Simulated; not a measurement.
# CO2: field gradients as cell or settings change, part 2 of 4

More tests of how the quadrupolar parameters of CO2 respond to changes of cell, atoms or settings. The cell is a structure deposited in the COD. Its positions were relaxed in an earlier run. Planned: a check of chi_scale; equal xy, yz and zx shear strains of +1 %; atom 10 (O) moved by 0.15 Å; all 8 O of one site replaced by S, ions relaxed.

DFT, PBE, plane-wave PAW, default files, scalar-relativistic, frozen cores, as far as a step names no other. The steps go on from the part before.

### Step 3. Equal xy, yz and zx shear strains of +1 %

The input, input.yaml:

```yaml
crystal:
  lattice:
    - [5.62, 0.0281, 0.0281]
    - [0.0281, 5.62, 0.0281]
    - [0.0281, 0.0281, 5.62]
  atoms:
    - { symbol: C, position: [0.0, 0.0, 0.0] }
    - { symbol: C, position: [0.5, 0.0, 0.5] }
    - { symbol: C, position: [0.5, 0.5, 0.0] }
    - { symbol: C, position: [0.0, 0.5, 0.5] }
    - { symbol: O, position: [0.1200165072, 0.1200165072, 0.1200165072] }
    - { symbol: O, position: [0.3799834928, 0.8799834928, 0.6200165072] }
    - { symbol: O, position: [0.6200165072, 0.3799834928, 0.8799834928] }
    - { symbol: O, position: [0.8799834928, 0.6200165072, 0.3799834928] }
    - { symbol: O, position: [0.8799834928, 0.8799834928, 0.8799834928] }
    - { symbol: O, position: [0.6200165072, 0.1200165072, 0.3799834928] }
    - { symbol: O, position: [0.3799834928, 0.6200165072, 0.1200165072] }
    - { symbol: O, position: [0.1200165072, 0.3799834928, 0.6200165072] }
kpoints:
  mp_grid: { grid: [4, 4, 4] }
scf:
  occupations: { method: fermi_dirac, width: 0.02 }
hamiltonian:
  xc: pbe
  pseudopotentials: { kind: paw, frozen_core: stored }
output:
  forces: true
  stress: true
  populations: true
  efg: { quadrupole_moments_barn: { O: -0.02558 } }
```

Run with:

```console
$ dft run input.yaml --threads 1 --pin off --max-ram 3072MiB --backend cpu --events-out ev --progress --plain --runs-dir out
```

The log of the run:

```text
Warning: RAYON_NUM_THREADS=1 ignored (pool sized by the plan → 1); use --threads N
Engine: dft, x86_64-unknown-linux-gnu
Pseudopotentials: kind: paw
Pseudopotential: C, paw, valence charge 4, recommended cutoff 420 eV (normal), C.paw
Pseudopotential: O, paw, valence charge 6, recommended cutoff 420 eV (normal), O.paw
Functional definition: PBE
  parameter kappa = 0.804
  parameter beta = 0.06672455060314922
  exchange = pbe_x(kappa = kappa, mu = beta*pi^2/3)
  correlation = pbe_c(beta = beta)
Crystal: 12 atoms, lattice volume = 177.491 Å³
Basis set: ecut = 420 eV, 3437 PW (Γ), exchange–correlation on 80×80×80 points (8 copies of the dense FFT grid, shifted against one another)
Bands: 44, of which v1, the nominal top of the filled ones, is band 32 counted from 1 (31 counted from 0)
Symmetry: 6 space group operations
Space group: R-3 (ITA 148), of the structure as read, at distance tolerance 5.6e-5 Å
k-points: 14 of 64
Non-local potential: C, projectors of the file, l = 0: 2, l = 1: 2, l = 2: 1
Non-local potential: O, projectors of the file, l = 0: 2, l = 1: 2, l = 2: 1
PAW form: soft (Blöchl's): semilocal exchange-correlation on the pseudo side does not see the compensation charge
PAW one-centre angular grid: C, 110 points (default); XC on 64 Gauss nodes
PAW one-centre angular grid: O, 110 points (default); XC on 64 Gauss nodes
Initial density: superposition of atomic densities (neutral atoms: chi_scale 0, normalization atom), corrected by the library's trained network
Initial wavefunctions: pseudopotential atomic-orbital guess
Functional: x = pbe(κ = 0.804, μ = 0.2195149727645171), c = pbe(β = 0.06672455060314922)
SCF iter   1: F=—  HF=-5539.569094 eV  |F-HF|=—  |Δ(HF+E_count)|=         —  Δρ=5.61e-3  dr2=3.31e-2  ethr=1.77e-3  ⟨swp⟩=7.2  Hψ=2725  notcnv=0  defer=4
preconditioner: auto → Resta (q_TF=auto, 2.302 Å⁻¹)  ε∞=3.0  [insulator: Δε(μ)=6.749 eV  Ē_g=15.950 eV  σ=0.020 eV  W_gap=1.00  n_scr=32 (ndim 8)  ℏωp=22.3 eV  f_vac=0.174  D(μ)=0.00/eV (n_scr^D=0)  ε∞_Penn≈3.0]
SCF iter   2: F=—  HF=-5539.569412 eV  |F-HF|=—  |Δ(HF+E_count)|=   3.18e-4  Δρ=2.20e-3  dr2=3.12e-3  ethr=5.17e-5  ⟨swp⟩=2.1  Hψ=1221  notcnv=0  defer=74
SCF iter   3: F=—  HF=-5539.570657 eV  |F-HF|=—  |Δ(HF+E_count)|=   1.25e-3  Δρ=1.10e-3  dr2=7.59e-4  ethr=4.87e-6  ⟨swp⟩=2.9  Hψ=1056  notcnv=0  defer=74
SCF iter   4: F=—  HF=-5539.571699 eV  |F-HF|=—  |Δ(HF+E_count)|=   1.04e-3  Δρ=2.57e-4  dr2=7.22e-5  ethr=1.19e-6  ⟨swp⟩=2.6  Hψ=841  notcnv=0  defer=74
SCF iter   5: F=—  HF=-5539.571774 eV  |F-HF|=—  |Δ(HF+E_count)|=   7.53e-5  Δρ=9.60e-5  dr2=1.45e-5  ethr=1.13e-7  ⟨swp⟩=2.0  Hψ=921  notcnv=0  defer=74
SCF iter   6: F=—  HF=-5539.571776 eV  |F-HF|=—  |Δ(HF+E_count)|=   1.29e-6  Δρ=2.51e-5  dr2=9.20e-7  ethr=2.27e-8  ⟨swp⟩=2.0  Hψ=932  notcnv=0  defer=74
SCF iter   7: F=-5539.571777 eV  HF=-5539.571777 eV  |F-HF|=1.47e-7  |Δ(HF+E_count)|=   8.72e-7  Δρ=6.15e-6  dr2=4.81e-8  ethr=1.56e-10  ⟨swp⟩=9.3  Hψ=2984  notcnv=0
SCF 1 converged in 7 iterations: F = -5539.571777 eV  dr2 = 4.81e-8
SCF converged after 7 iterations
Free energy (F): -5539.571777 eV
Harris-Foulkes:  -5539.571777 eV  (|F-HF|=1.47e-7)
Internal energy: -5539.571777 eV  (E = F + TS)
E sigma→0 (E₀):  -5539.571777 eV
Fermi energy:    1.268434 eV
--- Per-component energies (eV) ---
  E_band       = -595.828325
  E_kinetic    = 1741.485576
  E_local      = -4802.387020  (includes V_loc(G=0)·N_el)
  E_nonlocal   = 500.049950
  E_hartree    = 1624.185271
  E_xc         = -766.009317
  E_vxc        = -968.100991  (∫ρ·V_xc dr)
  E_paw        = -1663.588237  (= ΣΔE_a)
  E_vpaw       = -315.267669  (= ΣTr[D̂ρ^β])
  E_aug_tail   = 0.019652  (compensation charges beyond the density's cutoff)
  E_ewald      = -2173.327652
  E_smearing   = -0.000000  (= −TS)
  E_closure    = 0.000000  (closes the sum)
  Σ components = -5539.571777   (vs F -5539.571777, Δ=0.00e0)
--- Forces (eV/Å), atoms counted from 1 ---
  atom   1  C      0.00000000    -0.00000000     0.00000000
  atom   2  C      0.00000000     0.00000000     0.00000000
  atom   3  C     -0.00000000    -0.00000000    -0.00000000
  atom   4  C      0.00000000     0.00000000     0.00000000
  atom   5  O     -0.65594876    -0.65594876    -0.65594876
  atom   6  O     -0.24081514    -0.25154814     0.24087001
  atom   7  O      0.24087001    -0.24081514    -0.25154814
  atom   8  O     -0.25154814     0.24087001    -0.24081514
  atom   9  O      0.65594876     0.65594876     0.65594876
  atom  10  O      0.24081514     0.25154814    -0.24087001
  atom  11  O     -0.24087001     0.24081514     0.25154814
  atom  12  O      0.25154814    -0.24087001     0.24081514
  max |Σ_I F_I| component: 1.67e-16 eV/Å
--- Stress (GPa, compression-positive) ---
        1.419301      -1.154732      -1.154732
       -1.154732       1.419301      -1.154732
       -1.154732      -1.154732       1.419301
  P = ⅓ Tr σ = 1.4193 GPa (14.193 kbar)
--- PAW observables at the nuclei: V_zz in 10²¹ V/m², potentials from the cell's mean, atoms counted from 1 ---
  atom   1  C  V_zz =    -2.630300   η = 0.0000   by run symmetry: allowed
            electrostatic potential = -404.358808 V   contact ρ = none
  atom   2  C  V_zz =    -2.631961   η = 0.0012   by run symmetry: allowed
            electrostatic potential = -404.587026 V   contact ρ = none
  atom   3  C  V_zz =    -2.631961   η = 0.0012   by run symmetry: allowed
            electrostatic potential = -404.587026 V   contact ρ = none
  atom   4  C  V_zz =    -2.631961   η = 0.0012   by run symmetry: allowed
            electrostatic potential = -404.587026 V   contact ρ = none
  atom   5  O  V_zz =    +8.055749   η = 0.0000   by run symmetry: allowed   C_q = -4.9827 MHz
            electrostatic potential = -613.687238 V   contact ρ = none
  atom   6  O  V_zz =    +7.327695   η = 0.0018   by run symmetry: allowed   C_q = -4.5323 MHz
            electrostatic potential = -613.764904 V   contact ρ = none
  atom   7  O  V_zz =    +7.327695   η = 0.0018   by run symmetry: allowed   C_q = -4.5323 MHz
            electrostatic potential = -613.764904 V   contact ρ = none
  atom   8  O  V_zz =    +7.327695   η = 0.0018   by run symmetry: allowed   C_q = -4.5323 MHz
            electrostatic potential = -613.764904 V   contact ρ = none
  atom   9  O  V_zz =    +8.055749   η = 0.0000   by run symmetry: allowed   C_q = -4.9827 MHz
            electrostatic potential = -613.687238 V   contact ρ = none
  atom  10  O  V_zz =    +7.327695   η = 0.0018   by run symmetry: allowed   C_q = -4.5323 MHz
            electrostatic potential = -613.764904 V   contact ρ = none
  atom  11  O  V_zz =    +7.327695   η = 0.0018   by run symmetry: allowed   C_q = -4.5323 MHz
            electrostatic potential = -613.764904 V   contact ρ = none
  atom  12  O  V_zz =    +7.327695   η = 0.0018   by run symmetry: allowed   C_q = -4.5323 MHz
            electrostatic potential = -613.764904 V   contact ρ = none
--- Band table (eV; the first three rows and the last of 14) ---
  k-point 0: bands = ["-22.6557", "-22.4750", "-22.4750", "-22.3063", "-21.5645", "-21.5645", "-21.5268", "-21.3515", "-7.4432", "-7.3789", "-7.3789", "-7.2145", "-6.8239", "-6.7982", "-6.7982", "-6.0877", "-6.0877", "-6.0148", "-5.9489", "-5.8987", "-5.8987", "-5.5225", "-5.4442", "-5.4442", "-2.8860", "-2.8731", "-2.8731", "-2.3476", "-2.3289", "-2.3289", "-2.1423", "-2.1423", "4.6473", "5.8096", "5.8096", "5.9579", "6.1569", "6.1569", "6.6933", "6.6933", "6.7902", "8.6371", "8.7722", "8.7722"]
  k-point 1: bands = ["-22.6298", "-22.4975", "-22.4749", "-22.3136", "-21.5626", "-21.5589", "-21.5307", "-21.3521", "-7.4866", "-7.4306", "-7.4198", "-7.3266", "-6.6710", "-6.6460", "-6.6131", "-6.1461", "-6.0832", "-6.0111", "-5.9745", "-5.9467", "-5.8565", "-5.6378", "-5.5536", "-5.5097", "-2.7810", "-2.7716", "-2.7622", "-2.3759", "-2.3633", "-2.2939", "-2.2408", "-2.1601", "5.0472", "5.7780", "5.8903", "6.0056", "6.0484", "6.1995", "6.5774", "6.6034", "6.6930", "7.7289", "8.9613", "9.0513"]
  k-point 2: bands = ["-22.5816", "-22.5430", "-22.4747", "-22.3201", "-21.5607", "-21.5501", "-21.5376", "-21.3527", "-7.5149", "-7.4565", "-7.4440", "-7.4376", "-6.4479", "-6.4317", "-6.3959", "-6.3636", "-6.0721", "-6.0492", "-6.0422", "-5.9493", "-5.7844", "-5.7213", "-5.7062", "-5.6196", "-2.6431", "-2.6384", "-2.5020", "-2.4921", "-2.4422", "-2.4275", "-2.2226", "-2.2095", "5.7417", "5.8745", "5.9454", "6.0532", "6.2404", "6.2757", "6.3297", "6.3930", "6.4823", "6.5753", "9.3034", "9.4140"]
  k-point 13: bands = ["-22.5316", "-22.5233", "-22.5233", "-22.3319", "-21.5526", "-21.5526", "-21.5521", "-21.3563", "-7.4025", "-7.3378", "-7.3378", "-7.3245", "-6.8687", "-6.8535", "-6.8358", "-6.8358", "-5.7296", "-5.7296", "-5.7294", "-5.7239", "-5.6979", "-5.6979", "-5.5858", "-5.5858", "-2.4814", "-2.4814", "-2.4720", "-2.4564", "-2.4564", "-2.4508", "-2.4364", "-2.4364", "5.7312", "5.7312", "5.8861", "5.8861", "6.6700", "6.6700", "6.7575", "6.7802", "7.4280", "7.5425", "7.6022", "7.6022"]
--- Löwdin populations: 12 sites ---
  site symbol       q [e]
     0      C      3.2282
     1      C      3.2205
     2      C      3.2205
     3      C      3.2205
     4      O      6.2747
     5      O      6.2744
     6      O      6.2744
     7      O      6.2744
     8      O      6.2747
     9      O      6.2744
    10      O      6.2744
    11      O      6.2744
  spilling = 0.014291 (of n_electrons = 64.000000)
```

It took 5.3 s on 1 thread of Intel Xeon Platinum 8488C (Sapphire Rapids), shared host; peak memory 0.47 GiB.

State: gap on the mesh 6.79 eV, largest force 1.136 eV/Å, pressure 1.4 GPa.

What changed since step 1 (V_zz in 10²¹ V/m²):

```csv
site,atoms,"V_zz, PBE, rigid cores","V_zz, changed cell","η, PBE, rigid cores","η, changed cell"
C,1,-2.63,-2.63,0.00,0.00
C,"2, 3, 4",-2.63,-2.63,0.00,0.00
O,"5, 9",7.51,8.06,0.00,0.00
O,"6, 7, 8, …",7.51,7.33,0.00,0.00
```

The sizes of the gradients above 0.15 moved by 1.2 % in the median, 7 % at the site that moves most (small gradients counted from 0.15; O, 7.51 to 8.06). With rigid cores the core electrons don't respond to the crystal's field.

Fractional positions are held here; bonds stretch or shrink with the cell.

[end of part 2 of 4]
